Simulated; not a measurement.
# Br on Mo (110), part 3 of 4

This session takes Mo and sets out to prepare the clean (110) slab, then find where and how strongly Br adsorbs.

DFT PBE+D3(BJ), scalar-relativistic, plane waves, PAW.

### 5 Start: Br, hollow (nearest Mo)

The COD entry's cell or inner coordinates are ideal or old and differ from later refinements, so a difference from it is no clean test against experiment.

File input.yaml:

```yaml
crystal:
  lattice:
    - [5.4216946131, 0.0, 0.0]
    - [-1.8072315377, 5.1116227019, 0.0]
    - [0.0, 0.0, 25.6401926716]
  atoms:
    - { symbol: Mo, position: [0.25, 0.25, 0.3315107694] }
    - { symbol: Mo, position: [0.25, 0.75, 0.3315107694] }
    - { symbol: Mo, position: [0.75, 0.25, 0.3315107694] }
    - { symbol: Mo, position: [0.75, 0.75, 0.3315107694] }
    - { symbol: Mo, position: [0.5, 0.5, 0.4178360785] }
    - { symbol: Mo, position: [0.5, 0.0, 0.4178360785] }
    - { symbol: Mo, position: [0.0, 0.5, 0.4178360785] }
    - { symbol: Mo, position: [0.0, 0.0, 0.4178360785] }
    - { symbol: Mo, position: [0.75, 0.75, 0.5045741536] }
    - { symbol: Mo, position: [0.75, 0.25, 0.5045741536] }
    - { symbol: Mo, position: [0.25, 0.75, 0.5045741536] }
    - { symbol: Mo, position: [0.25, 0.25, 0.5045741536] }
    - { symbol: Mo, position: [0.0, 0.0, 0.588151816] }
    - { symbol: Mo, position: [0.0, 0.5, 0.588151816] }
    - { symbol: Mo, position: [0.5, 0.0, 0.588151816] }
    - { symbol: Mo, position: [0.5, 0.5, 0.588151816] }
    - { symbol: Br, position: [0.1666666667, 0.8333333333, 0.6786347554] }
basis:
  ecutwfc: 420
kpoints:
  mp_grid: { grid: [6, 6, 1] }
hamiltonian:
  xc: pbe
  dispersion: d3bj
scf:
  occupations: { method: gaussian, width: 0.1 }
output:
  forces: true
  eigenvalues: true
  write_density: true
  write_potential: true
  elf: true
  volumetric_format: npy
relax:
  adjacent_minimum: "off"
  f_tol: 0.03
  max_steps: 70
  constraints: [{ sites: [0, 1, 2, 3, 4, 5, 6, 7] }]
efield:
  axis: 3
  dipole_correction: true
  ramp_width: 0.04
```

The run is started by

```sh
$ dft run input.yaml --threads 2 --pin off --max-ram 5120MiB --backend cpu --events-out ev --progress --plain --runs-dir out
```

The program printed:

```text
Warning: RAYON_NUM_THREADS=2 ignored (pool sized by the plan → 2); use --threads N
Engine: dft, x86_64-unknown-linux-gnu
Pseudopotentials: kind: paw
Pseudopotential: Mo, paw, valence charge 14, recommended cutoff 420 eV (normal), Mo.paw
Pseudopotential: Br, paw, valence charge 7, recommended cutoff 420 eV (normal), Br.paw
Functional definition: PBE
  parameter kappa = 0.804
  parameter beta = 0.06672455060314922
  exchange = pbe_x(kappa = kappa, mu = beta*pi^2/3)
  correlation = pbe_c(beta = beta)
Crystal: 17 atoms, lattice volume = 710.584 Å³
Basis set: ecut = 420 eV, 13853 PW (Γ), exchange–correlation on 80×80×360 points (8 copies of the dense FFT grid, shifted against one another)
Bands: 139, of which v1, the nominal top of the filled ones, is band 116 counted from 1 (115 counted from 0)
Symmetry: 2 space group operations
Space group: Cm (ITA 8), of the structure as read, at distance tolerance 8.9e-5 Å
k-points: 13 of 36 (time reversal used)
Non-local potential: Mo, projectors of the file, l = 0: 3, l = 1: 2, l = 2: 2, l = 3: 1
Non-local potential: Br, projectors of the file, l = 0: 2, l = 1: 2, l = 2: 2
PAW form: soft (Blöchl's): semilocal exchange-correlation on the pseudo side does not see the compensation charge
PAW one-centre angular grid: Mo, 590 points (default); XC on 64 Gauss nodes
PAW one-centre angular grid: Br, 110 points (default); XC on 64 Gauss nodes
Initial density: superposition of atomic densities (neutral atoms: chi_scale 0, normalization atom), corrected by the library's trained network
Initial wavefunctions: pseudopotential atomic-orbital guess
Functional: x = pbe(κ = 0.804, μ = 0.2195149727645171), c = pbe(β = 0.06672455060314922)
SCF iter   1: F=—  HF=-82081.052757 eV  |F-HF|=—  |Δ(HF+E_count)|=         —  Δρ=4.16e-3  dr2=8.56e-1  ethr=1.77e-3  p=0.066 e·Å  D=1.68e-2 V/Å  ΔV_dip=-0.43 eV  dr2_dipole=1.82e-1  V_vac-E_F(+/−)=4.31/4.74 eV  ⟨swp⟩=9.3  Hψ=9363  notcnv=0
efield: sawtooth ramp at fractional position 0.9851 (placed from the atoms, in the widest stretch of the axis that holds none; the zero of the levels goes with the place), width 0.0400; the density the first Hamiltonian is built on has a dipole p = 0.066 e·Å; the dipole correction subtracts the counter field D = 1.68e-2 V/Å, which shifts the + side's vacuum level by -0.43 eV against the − side's; the planar-averaged density in the ramp window peaks in size at 2.4e-5 e/Å³
preconditioner: auto → LDOS  [metal: Δε(μ)=0.007 eV  Ē_g=4.257 eV  σ=0.100 eV  W_gap=0.04  n_scr=126 (ndim 8)  ℏωp=14.1 eV  f_vac=0.555  D(μ)=12.31/eV (n_scr^D=76)  β→1.0]
SCF iter   2: F=—  HF=-82081.039464 eV  |F-HF|=—  |Δ(HF+E_count)|=   1.33e-2  Δρ=2.12e-3  dr2=7.61e-2  ethr=3.70e-4  p=0.003 e·Å  D=7.77e-4 V/Å  ΔV_dip=-0.02 eV  dr2_dipole=7.78e-4  V_vac-E_F(+/−)=4.64/4.66 eV  ⟨swp⟩=2.0  Hψ=2439  notcnv=0  defer=29
SCF iter   3: F=—  HF=-82081.030512 eV  |F-HF|=—  |Δ(HF+E_count)|=   8.95e-3  Δρ=6.63e-4  dr2=1.43e-2  ethr=3.29e-5  p=0.015 e·Å  D=3.93e-3 V/Å  ΔV_dip=-0.10 eV  dr2_dipole=1.50e-3  V_vac-E_F(+/−)=4.58/4.68 eV  ⟨swp⟩=3.0  Hψ=3060  notcnv=0  defer=29
SCF iter   4: F=—  HF=-82081.029803 eV  |F-HF|=—  |Δ(HF+E_count)|=   7.09e-4  Δρ=1.92e-4  dr2=1.38e-3  ethr=6.20e-6  p=0.013 e·Å  D=3.21e-3 V/Å  ΔV_dip=-0.08 eV  dr2_dipole=3.12e-4  V_vac-E_F(+/−)=4.58/4.67 eV  ⟨swp⟩=2.4  Hψ=2474  notcnv=0  defer=14
SCF iter   5: F=—  HF=-82081.029795 eV  |F-HF|=—  |Δ(HF+E_count)|=   8.20e-6  Δρ=5.72e-5  dr2=5.84e-5  ethr=5.96e-7  p=0.012 e·Å  D=3.05e-3 V/Å  ΔV_dip=-0.08 eV  dr2_dipole=1.59e-5  V_vac-E_F(+/−)=4.59/4.66 eV  ⟨swp⟩=2.2  Hψ=2447  notcnv=0  defer=10
SCF iter   6: F=-82081.029804 eV  HF=-82081.029809 eV  |F-HF|=4.65e-6  |Δ(HF+E_count)|=   1.42e-5  Δρ=2.98e-5  dr2=1.20e-5  ethr=9.74e-9  p=0.012 e·Å  D=3.11e-3 V/Å  ΔV_dip=-0.08 eV  dr2_dipole=7.53e-9  V_vac-E_F(+/−)=4.58/4.66 eV  ⟨swp⟩=23.9  Hψ=22358  notcnv=0
SCF 1 converged in 6 iterations: F = -82081.029804 eV  dr2 = 1.20e-5
relax step   1: F+E_penalty+E_count = -82081.02980424 eV  Δ(F+E_penalty+E_count) = +0.000e0 eV  max|allowed force component| = 1.016e0 eV/Å  Δτ_max = 0.0000 Å  (6 SCF iters, dr2 threshold 2.25e-5 eV, accepted)
[... 13 lines left out ...]
relax step   2: F+E_penalty+E_count = -82081.15748570 eV  Δ(F+E_penalty+E_count) = -1.277e-1 eV  max|allowed force component| = 4.671e-1 eV/Å  Δτ_max = 0.1697 Å  (6 SCF iters, dr2 threshold 6.45e-5 eV, accepted)
[... 9 lines left out ...]
relax step   3: F+E_penalty+E_count = -82081.20614799 eV  Δ(F+E_penalty+E_count) = -4.866e-2 eV  max|allowed force component| = 1.582e-1 eV/Å  Δτ_max = 0.0509 Å  (6 SCF iters, dr2 threshold 1.36e-5 eV, accepted)
[... 8 lines left out ...]
relax step   4: F+E_penalty+E_count = -82081.20973422 eV  Δ(F+E_penalty+E_count) = -3.586e-3 eV  max|allowed force component| = 3.346e-2 eV/Å  Δτ_max = 0.0194 Å  (5 SCF iters, dr2 threshold 2.87e-6 eV, accepted)
[... 9 lines left out ...]
relax step   5: F+E_penalty+E_count = -82081.21006732 eV  Δ(F+E_penalty+E_count) = -3.331e-4 eV  max|allowed force component| = 1.067e-2 eV/Å  Δτ_max = 0.0071 Å  (6 SCF iters, accepted)
WARN: The output density's exchange-correlation potential varies sharply where the density is thin. Do not read a vacuum level from v_tot or v_xc, or from such a field of the output density. On a cell that repeats whose density bears no net charge and no dipole along the vacuum's axis use v_es (v_loc + v_h of the components); under efield.dipole_correction with no amplitude use v_es + v_field, which holds any external_charges[].barrier, or the levels of the report's work_function block, which leave it out; under a non-zero efield.amplitude the vacuum is tilted and has no level; on a cell that repeats and bears such a dipole with no correction it is tilted too, and efield.dipole_correction with no amplitude gives each side of its ramp a level where efield: is served; in a cell that repeats whose density bears a net charge (total_charge, or a fill off its count) it is curved and has none; of a slab under crystal.periodic whose density bears no net charge use v_es, which has a level on each side, short of where the two are joined; of another it falls or rises all the way out and has none; of a slab beside external_charges read slab_vacuum_level instead, which it has where they leave it neutral. The grid or the basis barely resolves most such structure, and the values can differ between equally converged runs; as a rule a tighter scf.convergence.dr2_threshold does not remove it. Where the density itself ripples (under the LDA too) a higher basis.ecutwfc lessens it. The files hold the spikes' plane waves up to the density's cutoff. Files: v_tot_of_output_density and the like, and their columns of v_z.tsv (output.write_potential); v_xc_of_output_density and the like, and their columns of v_comp_z.tsv (output.write_potential_components). Measured: with its Gaussian average of σ = 0.25 Å subtracted twice, the exchange-correlation potential is over 0.1 eV at 74 of the grid points where the equally averaged density (valence and model cores) is under 1e-3 e/Å³, and 0.212 eV at the most among them, at an averaged density of 9.9e-4 e/Å³. The input density's (outcome.potential() and, of a run that writes arrays, v_tot and v_xc) is over 0.1 eV, so measured, at 86 points of its own thin density, 0.213 eV at the most. See output.write_potential in the manual, Limitations
SCF converged after 6 iterations
Free energy (F): -82081.210067 eV
Harris-Foulkes:  -82081.210067 eV  (|F-HF|=7.90e-9)
Internal energy: -82081.156290 eV  (E = F + TS)
E sigma→0 (E₀):  -82081.183178 eV
Entropy (-TS):   -0.053778 eV (-3.163 meV/atom)
Fermi energy:    5.015227 eV
Dipole field:    D = 0.016464 V/Å  (p = 0.064654 e·Å, saw-weighted, corrected)
Work function:   Φ+ = 4.2450 eV   Φ− = 4.6671 eV
Levels:          The Fermi level and band energies are counted from a zero that moves with the ramp; work functions are not
--- Per-component energies (eV) ---
  E_band       = -4487.403171
  E_kinetic    = 7182.746554
  E_local      = -323799.846025  (includes V_loc(G=0)·N_el)
  E_nonlocal   = 2362.987282
  E_hartree    = 157919.009815
  E_xc         = -3192.265846
  E_vxc        = -3756.795165  (∫ρ·V_xc dr)
  E_paw        = -53469.319659  (= ΣΔE_a)
  E_vpaw       = -2318.230831  (= ΣTr[D̂ρ^β])
  E_aug_tail   = 0.000695  (compensation charges beyond the density's cutoff)
  E_efield     = 0.000532  (sawtooth field / dipole correction)
  E_vefield    = 3.709923  (∫n·V_field dr)
  E_ewald      = 130924.523950
  E_disp       = -8.993587  (pairwise vdW)
  E_smearing   = -0.053778  (= −TS)
  E_closure    = 0.000000  (closes the sum)
  Σ components = -82081.210067   (vs F -82081.210067, Δ=0.00e0)
--- Forces (eV/Å), atoms counted from 1 ---
  atom   1  Mo    -0.00481248    -0.04879951     0.52515927
  atom   2  Mo    -0.04850740     0.03429991     0.38819752
  atom   3  Mo    -0.00061634     0.00043582     0.46200684
  atom   4  Mo     0.04440446     0.02080376     0.52515927
  atom   5  Mo    -0.04002181     0.02829970    -0.62261005
  atom   6  Mo     0.01734187     0.04559463    -0.36087478
  atom   7  Mo    -0.03720641    -0.03154828    -0.36087478
  atom   8  Mo     0.06762887    -0.04782084    -0.56494712
  atom   9  Mo    -0.00587847    -0.00323492    -0.00088275
  atom  10  Mo     0.00655512    -0.00463517    -0.01040482
  atom  11  Mo     0.00407137    -0.00287889     0.00520472
  atom  12  Mo     0.00109043     0.00662058    -0.00088275
  atom  13  Mo    -0.01025837     0.00725376     0.00053546
  atom  14  Mo    -0.00478826    -0.00144411     0.00139138
  atom  15  Mo    -0.00023457     0.00499578     0.00139138
  atom  16  Mo     0.01066883    -0.00754400     0.00719548
  atom  17  Br     0.00053270    -0.00037667     0.00536238
  max |Σ_I F_I| component: 1.27e-4 eV/Å
--- Band table (eV; the first three rows and the last of 13) ---
  k-point 0: bands = ["-56.3173", "-56.1993", "-56.1061", "-56.0909", "-56.0772", "-56.0557", "-56.0337", "-56.0241", "-56.0010", "-55.9425", "-55.9213", "-55.9184", "-55.8941", "-55.8791", "-55.7941", "-55.7751", "-31.0103", "-30.9832", "-30.9805", "-30.9746", "-30.9554", "-30.8932", "-30.8279", "-30.7156", "-30.7091", "-30.6199", "-30.6187", "-30.5831", "-30.5325", "-30.5230", "-30.5099", "-30.4573", "-30.3158", "-30.1932", "-30.1083", "-30.0934", "-30.0712", "-30.0617", "-30.0410", "-30.0265", "-30.0257", "-30.0195", "-30.0094", "-29.9877", "-29.9818", "-29.9675", "-29.8450", "-29.7913", "-29.6872", "-29.6858", "-29.6632", "-29.6386", "-29.6345", "-29.6227", "-29.6195", "-29.5802", "-29.5311", "-29.4999", "-29.4929", "-29.4699", "-29.4561", "-29.4557", "-29.4067", "-29.3519", "-11.3625", "-1.8578", "-1.0412", "-0.4875", "-0.3267", "-0.3064", "-0.2568", "-0.1648", "-0.1464", "-0.0793", "-0.0716", "0.0350", "0.2418", "0.2941", "0.3390", "0.7002", "0.9153", "0.9645", "0.9769", "1.1102", "1.1286", "1.4756", "1.6364", "1.6737", "1.6789", "1.7151", "1.7655", "1.9767", "2.1240", "2.1410", "2.2076", "2.2741", "2.5459", "2.9758", "3.1342", "3.4053", "3.4911", "3.5151", "3.5668", "3.8649", "4.0183", "4.0702", "4.1606", "4.3001", "4.4009", "5.2481", "5.3897", "5.4912", "5.6226", "5.7340", "5.9281", "5.9572", "6.0792", "6.1634", "6.1781", "6.1874", "6.3556", "6.4525", "6.4681", "6.5171", "6.5599", "6.5914", "6.6198", "6.6595", "6.6769", "6.6995", "6.7509", "6.7509", "6.7629", "6.8682", "7.0051", "7.1520", "7.3264", "7.3808", "7.5309"]
[... 3 lines left out ...]
--- Relaxed structure (5 steps of the walk, 5 accepted, 0 SCFs on fresh bases) ---
  F+E_penalty+E_count = -82081.21006732 eV   max|allowed force component| = 1.067e-2 eV/Å
  atoms:
    - { symbol: Mo, position: [0.24999999999999997, 0.25, 0.3315107694] }
    - { symbol: Mo, position: [0.25, 0.75, 0.3315107694] }
    - { symbol: Mo, position: [0.75, 0.25, 0.3315107694] }
    - { symbol: Mo, position: [0.7499999999999999, 0.7499999999999999, 0.3315107694] }
    - { symbol: Mo, position: [0.49999999999999994, 0.5, 0.41783607850000004] }
    - { symbol: Mo, position: [0.49999999999999994, 5.048709793414476e-29, 0.41783607850000004] }
    - { symbol: Mo, position: [0.0, 0.49999999999999994, 0.41783607850000004] }
    - { symbol: Mo, position: [0.0, 0.0, 0.41783607850000004] }
    - { symbol: Mo, position: [0.7510759053078202, 0.750813693632651, 0.5052504333471647] }
    - { symbol: Mo, position: [0.7519777328319637, 0.24802226716803627, 0.5031527242397307] }
    - { symbol: Mo, position: [0.2495311814061079, 0.750468818593892, 0.504349418186105] }
    - { symbol: Mo, position: [0.24918630636734895, 0.2489240946921796, 0.5052504333471647] }
    - { symbol: Mo, position: [-0.010656851636973637, 0.010656851636973634, 0.5901726520732444] }
    - { symbol: Mo, position: [0.00590989566530023, 0.5002395848714037, 0.5890679645547874] }
    - { symbol: Mo, position: [0.4997604151285962, -0.0059098956653002134, 0.5890679645547874] }
    - { symbol: Mo, position: [0.5068518702178174, 0.4931481297821825, 0.5867904495337596] }
    - { symbol: Br, position: [0.17293017903719976, 0.8270698209628002, 0.6713180142936863] }
```

It took 7.1 min on 2 threads of AMD EPYC 7R43 (Zen 3), shared host; peak memory 1.9 GiB.

The steps of the relaxation:

```csv
step,E - E(step 1) (eV/cell),largest force component (eV/Å)
1,0.0000,1.0157
2,-0.1277,0.4671
3,-0.1763,0.1582
4,-0.1799,0.0335
5,-0.1803,0.0107
```

Step 1 is the start.

This gives work function 4.24 eV (top face), 4.67 eV (bottom face); dipole along +c 0.065 e·Å per cell.

Plane-averaged electrostatic potential energy of an electron across the slab, counted from the Fermi level:

z (Å), V (eV) and a bar:
```
     2.56       4.67 ##############################
     2.85       4.67 ##############################
     3.42       4.67 ##############################
     3.70       4.67 ##############################
     4.27       4.66 ##############################
     4.56       4.66 ##############################
     5.13       4.65 ##############################
     5.41       4.62 ##############################
     5.98       4.50 ##############################
     6.27       4.34 ##############################
     6.84       3.40 #############################
     7.12       2.20 ###########################
     7.69      -5.24 ####################
     7.98     -13.79 ###########
     8.55     -23.58 
     8.83     -19.29 #####
     9.40      -3.92 #####################
     9.69      -2.63 ######################
     9.97      -7.47 #################
    10.54     -22.88 #
    10.83     -23.61 
    11.40      -9.23 ###############
    11.68      -3.26 ######################
    12.25      -9.14 ###############
    12.54     -17.83 ######
    13.10     -22.88 #
    13.39     -16.24 ########
    13.96      -3.09 ######################
    14.24      -5.06 ####################
    14.81     -20.49 ###
    15.10     -23.75 
    15.67     -12.55 ############
    15.95      -4.57 ####################
    16.24      -0.51 #########################
    16.81      -1.25 ########################
    17.09      -2.15 #######################
    17.66      -0.12 #########################
    17.95       2.25 ###########################
    18.52       3.94 #############################
    18.80       4.12 #############################
    19.37       4.22 ##############################
    19.66       4.24 ##############################
    20.23       4.24 ##############################
    20.51       4.24 ##############################
    21.08       4.24 ##############################
    21.37       4.24 ##############################
    21.94       4.24 ##############################
    22.22       4.24 ##############################
    22.79       4.24 ##############################
    23.08       4.24 ##############################
```

The maps below are laid out on this run's own conventional cell (a, b, c = 8.854, 6.260, 25.640 Å).

Density in a lattice plane of the grid's cell (edges 8.85 and 25.64 Å, at 0.000 of the third edge), which holds Mo and Br.

Ten even steps from '0' (0.00 e/Å³) to '9' (6.51 e/Å³):
```
00000000
00000000
00000000
00000000
00000000
01000000
01100000
90009000
10001000
00900090
20002000
80008000
00700070
00200020
00000000
00000000
00000000
00000000
00000000
00000000
```
Columns run along the first of these edges and rows up along the second, over one cell in 8 and 20 even steps from the bottom left corner. Atoms in the plane (fractional): Mo at (0.25, 0.33), Mo at (0.75, 0.33), Mo at (0.50, 0.42), Mo at (0.00, 0.42), Mo at (0.75, 0.50), Mo at (0.25, 0.50), Mo at (0.99, 0.59), Mo at (0.51, 0.59), Br at (0.17, 0.67).

ELF in the same plane.

Values, 12 rows by 6 columns:
```
0.00 0.00 0.00 0.00 0.00 0.00
0.00 0.00 0.00 0.00 0.00 0.00
0.05 0.26 0.05 0.00 0.00 0.00
0.44 0.01 0.51 0.03 0.20 0.22
0.45 0.40 0.44 0.33 0.35 0.38
0.36 0.60 0.60 0.35 0.59 0.63
0.25 0.38 0.38 0.25 0.38 0.38
0.35 0.60 0.59 0.35 0.60 0.59
0.25 0.10 0.10 0.26 0.10 0.10
0.00 0.00 0.00 0.00 0.00 0.00
0.00 0.00 0.00 0.00 0.00 0.00
0.00 0.00 0.00 0.00 0.00 0.00
```
Columns run along the first of these edges and rows up along the second, over one cell in 6 and 12 even steps from the bottom left corner. Atoms in the plane (fractional): Mo at (0.25, 0.33), Mo at (0.75, 0.33), Mo at (0.50, 0.42), Mo at (0.00, 0.42), Mo at (0.75, 0.50), Mo at (0.25, 0.50), Mo at (0.99, 0.59), Mo at (0.51, 0.59), Br at (0.17, 0.67).

Both are smooth fields of the valence electrons: close to the nuclei they are not physical.

Outside the cores ELF peaks at 0.90 beside Br, off the lines to its neighbours, 0.9 Å from Br; 0.88 in the shell around Br, 0.8 Å from Br; 0.57 between the atoms, 1.9 Å from Mo.

(Part 3 of 4 ends here.)
